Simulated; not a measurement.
# CuCl2 under changes of volume

One of the cells (29.413 Å³/atom); the others are scaled copies at fixed shape and fractional positions:

```xyz
3
Lattice="4.5206 0.0000 0.0000 0.0000 4.5206 0.0000 0.0000 0.0000 4.3177" Properties=species:S:1:pos:R:3 pbc="T T T"
Cu    0.0000    0.0000    0.0000
Cl    0.0000    2.2603    0.0000
Cl    2.2603    0.0000    0.0000
```

Measurements of this composition are mostly on another form, of space group No. 12.

* Program: an electronic-structure code
* Functional: PBEsol
* Potentials or basis: built-in PAW
* Cutoff: 420 eV (not typed: the program's choice for these potentials)
* k mesh: 6 × 6 × 6
* Occupations: fermi-dirac, width 0.05 eV
* Spin: no spin polarisation

```tsv
volume (Å³/atom)	energy over the lowest point (meV/atom)	pressure (GPa)
27.648	?	?
28.236	0.00	-0.2
28.824	2.24	-1.0
29.413	7.11	-1.6
30.001	14.29	-2.2
30.589	23.52	-2.7
31.177	34.56	-3.2
```

**Question.** What does the run at 27.648 Å³/atom give?

**Answer.** Energy over the lowest point 0.72 meV/atom; pressure 0.7 GPa.

Worked out: A Birch-Murnaghan fit of order 3 (a polynomial in V^(-2/3)) to the other rows has its minimum at 28.08 Å³/atom, just outside them, with B0 = V·E''(V) = 40 GPa and B' = 4.9 at fixed shape and positions, which overstates the stiffness. It gives 0.72 meV/atom at 27.648 Å³/atom, against the run's 0.72, and -dE/dV = 0.6 GPa, against 0.7.

Energies are extrapolated to zero smearing.

Caveats: this functional lacks dispersion, which binds the layers, so the pressure and a relaxed spacing across them are unreliable; an odd number of electrons without spin polarisation forces a metal; a magnetic or distorted state may lie lower; the run has no spin polarisation; the PAW data sets come from PBE, with cores solved anew for the run's functional, which leaves a small shift of forces and pressure.

Timing: 7 timed runs behind this (PBEsol single point; inputs of 3 atoms) took 2.5 to 3.5 s of wall time each (median 2.7 s), on one thread of Intel Xeon at 2.3 GHz. Launch command: `dft run input.yaml --threads 1 --pin off --max-ram 3584MiB --backend cpu --events-out ev --progress --plain --runs-dir out`. The hosts were shared with other jobs. The program was a development build.
